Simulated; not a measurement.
# Sr3V2O8: elastic constants, part 2 of 2

This session takes Sr3V2O8 and sets out to tighten the relaxation for response calculations and compute the elastic constants.

DFT PBE, scalar-relativistic, plane waves, PAW. Earlier steps stand in the parts before.

### Step 3. Elastic constants, atoms relaxed

File input.yaml:

```yaml
crystal:
  lattice:
    - [2.8443297834, 1.6421745661, 6.7273349875]
    - [-2.8443297834, 1.6421745661, 6.7273349875]
    - [0.0, -3.2843491322, 6.7273349875]
  atoms:
    - { symbol: Sr, position: [0.0, 0.0, 0.0] }
    - { symbol: Sr, position: [0.7982279273, 0.7982279273, 0.7982279273] }
    - { symbol: Sr, position: [0.2017720727, 0.2017720727, 0.2017720727] }
    - { symbol: V, position: [0.5940586981, 0.5940586981, 0.5940586981] }
    - { symbol: V, position: [0.4059413019, 0.4059413019, 0.4059413019] }
    - { symbol: O, position: [0.6783204612, 0.6783204612, 0.6783204612] }
    - { symbol: O, position: [0.3216795388, 0.3216795388, 0.3216795388] }
    - { symbol: O, position: [0.7309244312, 0.2348868199, 0.7309244312] }
    - { symbol: O, position: [0.7309244312, 0.7309244312, 0.2348868199] }
    - { symbol: O, position: [0.2348868199, 0.7309244312, 0.7309244312] }
    - { symbol: O, position: [0.2690755688, 0.7651131801, 0.2690755688] }
    - { symbol: O, position: [0.7651131801, 0.2690755688, 0.2690755688] }
    - { symbol: O, position: [0.2690755688, 0.2690755688, 0.7651131801] }
basis:
  ecutwfc: 420
kpoints:
  mp_grid: { grid: [6, 6, 6] }
hamiltonian:
  xc: pbe
scf:
  occupations: { method: fixed }
output:
  forces: true
  stress: true
  eigenvalues: true
elastic:
  mode: relaxed_ion
  stencil: two_point
```

Command:

```
> dft run input.yaml --threads 4 --pin off --max-ram 10240MiB --backend cpu --events-out ev --progress --plain --runs-dir out
```

The program printed:

```text
Warning: RAYON_NUM_THREADS=4 ignored (pool sized by the plan → 4); use --threads N
Engine: dft, x86_64-unknown-linux-gnu
Pseudopotentials: kind: paw
Pseudopotential: Sr, paw, valence charge 10, recommended cutoff 420 eV (normal), Sr.paw
Pseudopotential: V, paw, valence charge 13, recommended cutoff 420 eV (normal), V.paw
Pseudopotential: O, paw, valence charge 6, recommended cutoff 420 eV (normal), O.paw
Functional definition: PBE
  parameter kappa = 0.804
  parameter beta = 0.06672455060314922
  exchange = pbe_x(kappa = kappa, mu = beta*pi^2/3)
  correlation = pbe_c(beta = beta)
Crystal: 13 atoms, lattice volume = 188.536 Å³
Basis set: ecut = 420 eV, 3689 PW (Γ), exchange–correlation on 108×108×108 points (8 copies of the dense FFT grid, shifted against one another)
Bands: 65, of which v1, the nominal top of the filled ones, is band 52 counted from 1 (51 counted from 0)
Symmetry: 12 space group operations
Space group: R-3m (ITA 166), of the structure as read, at distance tolerance 5.7e-5 Å
k-points: 32 of 216
Non-local potential: Sr, projectors of the file, l = 0: 3, l = 1: 2, l = 2: 2
Non-local potential: V, projectors of the file, l = 0: 3, l = 1: 2, l = 2: 3, l = 3: 1
Non-local potential: O, projectors of the file, l = 0: 2, l = 1: 2, l = 2: 1
PAW form: soft (Blöchl's): semilocal exchange-correlation on the pseudo side does not see the compensation charge
PAW one-centre angular grid: Sr, 110 points (default); XC on 64 Gauss nodes
PAW one-centre angular grid: V, 590 points (default); XC on 64 Gauss nodes
PAW one-centre angular grid: O, 110 points (default); XC on 64 Gauss nodes
Initial density: superposition of atomic densities (neutral atoms: chi_scale 0, normalization atom), corrected by the library's trained network
Initial wavefunctions: pseudopotential atomic-orbital guess
Functional: x = pbe(κ = 0.804, μ = 0.2195149727645171), c = pbe(β = 0.06672455060314922)
SCF iter   1: F=—  HF=-21014.601021 eV  |F-HF|=—  |Δ(HF+E_count)|=         —  Δρ=1.20e-3  dr2=1.47e-3  ethr=1.77e-3  ⟨swp⟩=5.4  Hψ=7543  notcnv=0  defer=305
preconditioner: auto → Resta (q_TF=auto, 2.471 Å⁻¹)  ε∞=4.8  [insulator: Δε(μ)=3.608 eV  Ē_g=12.590 eV  n_scr=46 (ndim 8)  ℏωp=24.5 eV  f_vac=0.000  ε∞_Penn≈4.8]
SCF iter   2: F=—  HF=-21014.608758 eV  |F-HF|=—  |Δ(HF+E_count)|=   7.74e-3  Δρ=7.08e-4  dr2=8.07e-4  ethr=1.41e-6  ⟨swp⟩=2.8  Hψ=4946  notcnv=0  defer=352
SCF iter   3: F=—  HF=-21014.609400 eV  |F-HF|=—  |Δ(HF+E_count)|=   6.42e-4  Δρ=5.34e-4  dr2=5.02e-4  ethr=7.76e-7  ⟨swp⟩=2.0  Hψ=2624  notcnv=0  defer=352
SCF iter   4: F=—  HF=-21014.609561 eV  |F-HF|=—  |Δ(HF+E_count)|=   1.61e-4  Δρ=2.49e-4  dr2=1.22e-4  ethr=4.83e-7  ⟨swp⟩=2.0  Hψ=2624  notcnv=0  defer=352
SCF iter   5: F=—  HF=-21014.609565 eV  |F-HF|=—  |Δ(HF+E_count)|=   4.45e-6  Δρ=8.10e-5  dr2=1.34e-5  ethr=1.17e-7  ⟨swp⟩=2.0  Hψ=2722  notcnv=0  defer=297
SCF iter   6: F=—  HF=-21014.609481 eV  |F-HF|=—  |Δ(HF+E_count)|=   8.45e-5  Δρ=3.21e-5  dr2=2.04e-6  ethr=1.29e-8  ⟨swp⟩=2.0  Hψ=2913  notcnv=0  defer=289
SCF iter   7: F=—  HF=-21014.609667 eV  |F-HF|=—  |Δ(HF+E_count)|=   1.86e-4  Δρ=1.25e-5  dr2=3.28e-7  ethr=1.96e-9  ⟨swp⟩=2.0  Hψ=2520  notcnv=0  defer=288
SCF iter   8: F=—  HF=-21014.609667 eV  |F-HF|=—  |Δ(HF+E_count)|=   2.21e-7  Δρ=4.61e-6  dr2=4.44e-8  ethr=3.16e-10  ⟨swp⟩=2.0  Hψ=2656  notcnv=0  defer=288
SCF iter   9: F=—  HF=-21014.609667 eV  |F-HF|=—  |Δ(HF+E_count)|=   1.67e-8  Δρ=6.86e-7  dr2=7.75e-10  ethr=4.27e-11  ⟨swp⟩=2.2  Hψ=2705  notcnv=0  defer=288
SCF iter  10: F=—  HF=-21014.609667 eV  |F-HF|=—  |Δ(HF+E_count)|=  9.42e-10  Δρ=2.64e-7  dr2=1.22e-10  ethr=7.45e-13 (applied; sched 1.00e-12)  ⟨swp⟩=2.0  Hψ=3263  notcnv=0  defer=288
SCF iter  11: F=—  HF=-21014.609667 eV  |F-HF|=—  |Δ(HF+E_count)|=  1.46e-11  Δρ=1.22e-7  dr2=3.25e-11  ethr=1.17e-13 (applied; sched 1.00e-12)  ⟨swp⟩=2.0  Hψ=3384  notcnv=0  defer=288
SCF iter  12: F=—  HF=-21014.609667 eV  |F-HF|=—  |Δ(HF+E_count)|=  3.64e-12  Δρ=4.76e-8  dr2=3.97e-12  ethr=3.13e-14 (applied; sched 1.00e-12)  ⟨swp⟩=2.0  Hψ=2770  notcnv=0  defer=288
SCF iter  13: F=—  HF=-21014.609667 eV  |F-HF|=—  |Δ(HF+E_count)|=    0.00e0  Δρ=1.35e-8  dr2=3.79e-13  ethr=3.82e-15 (applied; sched 1.00e-12)  ⟨swp⟩=2.0  Hψ=2887  notcnv=0  defer=288
SCF iter  14: F=-21014.609667 eV  HF=-21014.609667 eV  |F-HF|=0.00e0  |Δ(HF+E_count)|=  7.28e-12  Δρ=3.79e-9  dr2=2.87e-14  ethr=1.00e-12  ⟨swp⟩=14.5  Hψ=11363  notcnv=0
SCF 1 converged in 14 iterations: F = -21014.609667 eV  dr2 = 2.87e-14
relax step   1: F+E_penalty+E_count = -21014.60966718 eV  Δ(F+E_penalty+E_count) = +0.000e0 eV  max|allowed force component| = 6.399e-4 eV/Å  Δτ_max = 0.0000 Å  (14 SCF iters, accepted)
[... from here on, the SCF cycles and remarks between the steps are left out, and one step in 2 is shown ...]
relax step   2: F+E_penalty+E_count = -21014.60966718 eV  Δ(F+E_penalty+E_count) = -3.933e-9 eV  max|allowed force component| = 5.911e-4 eV/Å  Δτ_max = 0.0001 Å  (12 SCF iters, accepted)
relax step   4: F+E_penalty+E_count = -21014.60966722 eV  Δ(F+E_penalty+E_count) = -9.739e-9 eV  max|allowed force component| = 8.663e-5 eV/Å  Δτ_max = 0.0000 Å  (8 SCF iters, accepted)
relax step   6: F+E_penalty+E_count = -21014.60966723 eV  Δ(F+E_penalty+E_count) = -6.548e-10 eV  max|allowed force component| = 1.383e-5 eV/Å  Δτ_max = 0.0000 Å  (8 SCF iters, accepted)
relax step   2: F+E_penalty+E_count = -21014.60944031 eV  Δ(F+E_penalty+E_count) = -1.916e-4 eV  max|allowed force component| = 1.166e-2 eV/Å  Δτ_max = 0.0015 Å  (12 SCF iters, accepted)
relax step   4: F+E_penalty+E_count = -21014.60945820 eV  Δ(F+E_penalty+E_count) = -4.427e-6 eV  max|allowed force component| = 1.684e-3 eV/Å  Δτ_max = 0.0010 Å  (13 SCF iters, accepted)
relax step   6: F+E_penalty+E_count = -21014.60945924 eV  Δ(F+E_penalty+E_count) = +1.715e-8 eV  max|allowed force component| = 3.721e-4 eV/Å  Δτ_max = 0.0001 Å  (10 SCF iters, rejected (line search))
relax step   8: F+E_penalty+E_count = -21014.60945930 eV  Δ(F+E_penalty+E_count) = -9.830e-9 eV  max|allowed force component| = 7.432e-6 eV/Å  Δτ_max = 0.0000 Å  (10 SCF iters, accepted)
relax step   2: F+E_penalty+E_count = -21014.60922787 eV  Δ(F+E_penalty+E_count) = +2.707e-5 eV  max|allowed force component| = 2.321e-2 eV/Å  Δτ_max = 0.0050 Å  (14 SCF iters, rejected (line search))
relax step   4: F+E_penalty+E_count = -21014.60945354 eV  Δ(F+E_penalty+E_count) = -1.013e-5 eV  max|allowed force component| = 3.329e-3 eV/Å  Δτ_max = 0.0019 Å  (12 SCF iters, accepted)
relax step   6: F+E_penalty+E_count = -21014.60946478 eV  Δ(F+E_penalty+E_count) = -7.223e-8 eV  max|allowed force component| = 1.377e-4 eV/Å  Δτ_max = 0.0001 Å  (10 SCF iters, accepted)
relax step   8: F+E_penalty+E_count = -21014.60946479 eV  Δ(F+E_penalty+E_count) = -1.615e-9 eV  max|allowed force component| = 7.447e-6 eV/Å  Δτ_max = 0.0000 Å  (10 SCF iters, accepted)
relax step   2: F+E_penalty+E_count = -21014.60924945 eV  Δ(F+E_penalty+E_count) = -2.644e-4 eV  max|allowed force component| = 1.212e-2 eV/Å  Δτ_max = 0.0021 Å  (11 SCF iters, accepted)
relax step   4: F+E_penalty+E_count = -21014.60926001 eV  Δ(F+E_penalty+E_count) = -2.241e-7 eV  max|allowed force component| = 8.937e-4 eV/Å  Δτ_max = 0.0003 Å  (10 SCF iters, accepted)
relax step   6: F+E_penalty+E_count = -21014.60926020 eV  Δ(F+E_penalty+E_count) = -4.653e-8 eV  max|allowed force component| = 1.587e-5 eV/Å  Δτ_max = 0.0000 Å  (9 SCF iters, accepted)
relax step   2: F+E_penalty+E_count = -21014.60922144 eV  Δ(F+E_penalty+E_count) = -2.672e-4 eV  max|allowed force component| = 1.084e-2 eV/Å  Δτ_max = 0.0030 Å  (14 SCF iters, accepted)
relax step   4: F+E_penalty+E_count = -21014.60922425 eV  Δ(F+E_penalty+E_count) = +1.608e-6 eV  max|allowed force component| = 4.030e-3 eV/Å  Δτ_max = 0.0007 Å  (11 SCF iters, rejected (line search))
relax step   6: F+E_penalty+E_count = -21014.60922771 eV  Δ(F+E_penalty+E_count) = -2.461e-8 eV  max|allowed force component| = 3.071e-5 eV/Å  Δτ_max = 0.0000 Å  (9 SCF iters, accepted)
relax step   2: F+E_penalty+E_count = -21014.60962873 eV  Δ(F+E_penalty+E_count) = -6.320e-5 eV  max|allowed force component| = 1.419e-2 eV/Å  Δτ_max = 0.0012 Å  (13 SCF iters, accepted)
relax step   4: F+E_penalty+E_count = -21014.60966631 eV  Δ(F+E_penalty+E_count) = -4.286e-6 eV  max|allowed force component| = 2.130e-3 eV/Å  Δτ_max = 0.0008 Å  (12 SCF iters, accepted)
relax step   6: F+E_penalty+E_count = -21014.60966772 eV  Δ(F+E_penalty+E_count) = -5.164e-7 eV  max|allowed force component| = 2.400e-4 eV/Å  Δτ_max = 0.0005 Å  (11 SCF iters, accepted)
relax step   1: F+E_penalty+E_count = -21014.60952526 eV  Δ(F+E_penalty+E_count) = +0.000e0 eV  max|allowed force component| = 3.517e-2 eV/Å  Δτ_max = 0.0000 Å  (13 SCF iters, accepted)
relax step   3: F+E_penalty+E_count = -21014.60962764 eV  Δ(F+E_penalty+E_count) = -6.324e-7 eV  max|allowed force component| = 1.978e-4 eV/Å  Δτ_max = 0.0002 Å  (11 SCF iters, accepted)
relax step   5: F+E_penalty+E_count = -21014.60962766 eV  Δ(F+E_penalty+E_count) = -2.360e-8 eV  max|allowed force component| = 7.438e-5 eV/Å  Δτ_max = 0.0000 Å  (10 SCF iters, accepted)
relax step   6: F+E_penalty+E_count = -21014.60962766 eV  Δ(F+E_penalty+E_count) = -5.857e-10 eV  max|allowed force component| = 1.064e-5 eV/Å  Δτ_max = 0.0000 Å  (10 SCF iters, accepted)
[... 11 lines left out ...]
SCF 54 converged in 10 iterations: F = -21014.609628 eV  dr2 = 2.63e-14
SCF converged after 11 iterations
Free energy (F): -21014.609667 eV
Harris-Foulkes:  -21014.609667 eV  (|F-HF|=0.00e0)
Internal energy: -21014.609667 eV  (E = F + TS)
E sigma→0 (E₀):  -21014.609667 eV
Fermi energy:    6.495697 eV
--- Per-component energies (eV) ---
  E_band       = -813.548557
  E_kinetic    = 2809.185969
  E_local      = -7836.193324  (includes V_loc(G=0)·N_el)
  E_nonlocal   = 887.122270
  E_hartree    = 2846.623772
  E_xc         = -1374.789221
  E_vxc        = -1574.345445  (∫ρ·V_xc dr)
  E_paw        = -11566.857254  (= ΣΔE_a)
  E_vpaw       = -792.585581  (= ΣTr[D̂ρ^β])
  E_aug_tail   = 0.020005  (compensation charges beyond the density's cutoff)
  E_ewald      = -6779.721885
  E_smearing   = -0.000000  (= −TS)
  E_closure    = 0.000000  (closes the sum)
  Σ components = -21014.609667   (vs F -21014.609667, Δ=0.00e0)
--- Forces (eV/Å), atoms counted from 1 ---
  atom   1  Sr     0.00000000     0.00000000     0.00000000
  atom   2  Sr    -0.00000000     0.00000000    -0.00001381
  atom   3  Sr    -0.00000000     0.00000000     0.00001381
  atom   4  V      0.00000000    -0.00000000    -0.00000635
  atom   5  V      0.00000000     0.00000000     0.00000635
  atom   6  O     -0.00000000     0.00000000    -0.00001015
  atom   7  O     -0.00000000     0.00000000     0.00001015
  atom   8  O     -0.00000766     0.00000442     0.00001169
  atom   9  O      0.00000000    -0.00000884     0.00001169
  atom  10  O      0.00000766     0.00000442     0.00001169
  atom  11  O      0.00000766    -0.00000442    -0.00001169
  atom  12  O     -0.00000766    -0.00000442    -0.00001169
  atom  13  O      0.00000000     0.00000884    -0.00001169
  max |Σ_I F_I| component: 4.70e-18 eV/Å
--- Stress (GPa, compression-positive) ---
        0.000425       0.000000       0.000000
        0.000000       0.000425       0.000000
        0.000000       0.000000       0.007756
  P = ⅓ Tr σ = 0.0029 GPa (0.029 kbar)
--- Band table (eV; the first three rows and the last of 32) ---
[... 4 lines left out ...]
--- Elastic constants: 3 strain directions × 2 members + reference (group order 12) ---
  dense FFT box of the reference and of every strained cell: 54×54×54
  strains applied: 11, 33, 23; error gains: componentwise 1.00 (the most a stress slope's error grows in a printed constant), spectral 1.41 (1 for all six strains in a standard setting)
  reference relaxed by the batch: 6 steps; max|allowed force component| 6.40e-4 eV/Å at the deck's positions, 1.38e-5 at the last accepted step, 1.38e-5 by the solve of record
  largest displacement 2.8e-5 Å; the constants are those of the deck's cell at these positions:
  atoms:
    - { symbol: Sr, position: [2.1365014441308716e-22, 1.2309407795501914e-22, 9.354573191999111e-24] }
    - { symbol: Sr, position: [0.7982273301011957, 0.7982273301011957, 0.7982273301011957] }
    - { symbol: Sr, position: [0.2017726698988046, 0.2017726698988046, 0.2017726698988046] }
    - { symbol: V, position: [0.5940585782112323, 0.5940585782112323, 0.5940585782112323] }
    - { symbol: V, position: [0.40594142178876774, 0.40594142178876774, 0.40594142178876774] }
    - { symbol: O, position: [0.6783211678965031, 0.6783211678965031, 0.6783211678965031] }
    - { symbol: O, position: [0.3216788321034968, 0.3216788321034968, 0.3216788321034968] }
    - { symbol: O, position: [0.7309213337651742, 0.2348908424094529, 0.7309213337651742] }
    - { symbol: O, position: [0.7309213337651742, 0.7309213337651742, 0.2348908424094529] }
    - { symbol: O, position: [0.2348908424094529, 0.7309213337651742, 0.7309213337651742] }
    - { symbol: O, position: [0.2690786662348256, 0.7651091575905469, 0.26907866623482557] }
    - { symbol: O, position: [0.7651091575905469, 0.2690786662348256, 0.26907866623482557] }
    - { symbol: O, position: [0.26907866623482574, 0.26907866623482574, 0.7651091575905471] }
  C = ∂σ_k/∂η_j (tension-positive GPa; Voigt order 11 22 33 23 13 12):
       109.926     48.759     60.479      0.016      0.000      0.000
        48.759    109.926     60.479     -0.016      0.000      0.000
        60.462     60.462    186.253      0.000      0.000      0.000
         0.006     -0.006      0.000     22.897      0.000      0.000
        -0.000      0.000     -0.000      0.000     22.897      0.006
         0.000     -0.000     -0.000      0.000      0.016     30.584
  reference stress σ⁰ (GPa):     -0.000     -0.000     -0.008     -0.000     -0.000     -0.000
  C* (energy form; C + prestress term) asymmetry max|C*_kj − C*_jk| = 2.513e-2 GPa — a small one proves nothing (zero by symmetry where the batch's group is 432, −43m or m−3m); a large one is finite-difference/SCF noise where every solve meets its electron count
  moduli (Voigt/Reuss/Hill, GPa): K = 82.83/76.88/79.86   G = 31.04/28.56/29.80   E = 79.50   ν = 0.334
  mechanically stable: yes (min eigenvalue of sym C = 22.90 GPa)
  strain η (Voigt 11):  stress-route row diagonal C_11 = 109.93 GPa, energy-path curvature d²(F+E_count+ΔE)/dδ²/Ω₀ = 109.87 GPa
         δ    σ_11 (GPa)             F (eV)   n_scf  n_hpsi   n_pw
    -2.000e-3      -0.2223      -21014.6094593      10   73977   3723   relax 8 steps, max|allowed force component| 7.43e-6 eV/Å
     2.000e-3       0.2175      -21014.6094648      10   74060   3731   relax 8 steps, max|allowed force component| 7.45e-6 eV/Å
  strain η (Voigt 33):  stress-route row diagonal C_33 = 186.25 GPa, energy-path curvature d²(F+E_count+ΔE)/dδ²/Ω₀ = 186.63 GPa
         δ    σ_33 (GPa)             F (eV)   n_scf  n_hpsi   n_pw
    -2.000e-3      -0.3843      -21014.6092602      10   34917   3731   relax 6 steps, max|allowed force component| 1.59e-5 eV/Å
     2.000e-3       0.3607      -21014.6092277      10   34827   3737   relax 6 steps, max|allowed force component| 3.07e-5 eV/Å
  strain η (Voigt 23):  stress-route row diagonal C_44 = 22.90 GPa, energy-path curvature d²(F+E_count+ΔE)/dδ²/Ω₀ = 22.99 GPa
         δ    σ_23 (GPa)             F (eV)   n_scf  n_hpsi   n_pw
    -2.000e-3      -0.0458      -21014.6096677      10   74036   3731   relax 7 steps, max|allowed force component| 3.59e-5 eV/Å
     2.000e-3       0.0458      -21014.6096277      10   74081   3732   relax 6 steps, max|allowed force component| 1.06e-5 eV/Å
```

Run time: 5.8 min. Hardware: 4 threads of Intel Xeon Platinum 8488C (Sapphire Rapids), shared host; peak memory 1.2 GiB.

Derived from the tensor and the density, 4.340 g/cm³, with v_l = √((B+4G/3)/ρ), v_t = √(G/ρ), v_m = [(2/v_t³+1/v_l³)/3]^(−1/3) and Θ = (ħ/k_B)·v_m·(6π²n/V)^(1/3):

| quantity | value |
| --- | --- |
| bulk modulus B | 79.9 GPa |
| shear modulus G | 29.8 GPa |
| B/G | 2.68 |
| universal anisotropy index | 0.51 |
| sound speeds v_l, v_t | 5249, 2620 m/s |
| Debye temperature Θ | 359 K |

Young's modulus by Cartesian direction:

| direction | E (GPa) |
| --- | --- |
| (1, 0, 0) | 81 |
| (0, 1, 0) | 81 |
| (0, 0, 1) | 140 |
| (1, 1, 0) | 81 |
| (1, 0, 1) | 69 |
| (0, 1, 1) | 69 |
| (1, 1, 1) | 68 |

### Step 4. What came out

The summary covers parts 1 to 2.

| quantity | value |
| --- | --- |
| C11, C12, C44 (relaxed-ion) | 110, 49, 23 GPa |
| C33, C13, C66 (relaxed-ion) | 186, 60, 31 GPa |
| B, G, E (Hill) (relaxed-ion) | 80, 30, 80 GPa |
| Poisson ratio (relaxed-ion) | 0.33 |
| Debye temperature | 359 K |

The tensor is positive definite (least eigenvalue 23 GPa), so the crystal resists every homogeneous strain. B/G = 2.68 lies over 1.75, which by Pugh's rule of thumb suggests ductile behaviour (a rule drawn from metals; insulators like this are brittle in practice); Young's modulus ranges from about 68 to 140 GPa with direction. Measured lattice constant a of Sr3V2O8: 5.6215 Å (300 K; powder; “Singlet ground state in the spin-1/2 dimer compound Sr3Cr2O8”, 2007, arxiv:cond-mat/0702309). This calculation gives 5.689 Å (+1.2 %). That is the cell relaxed with PBE. Measured lattice constant c of Sr3V2O8: 20.1152 Å (300 K; powder; “Singlet ground state in the spin-1/2 dimer compound Sr3Cr2O8”, 2007, arxiv:cond-mat/0702309). This calculation gives 20.182 Å (+0.3 %). The calculation is for a static lattice.
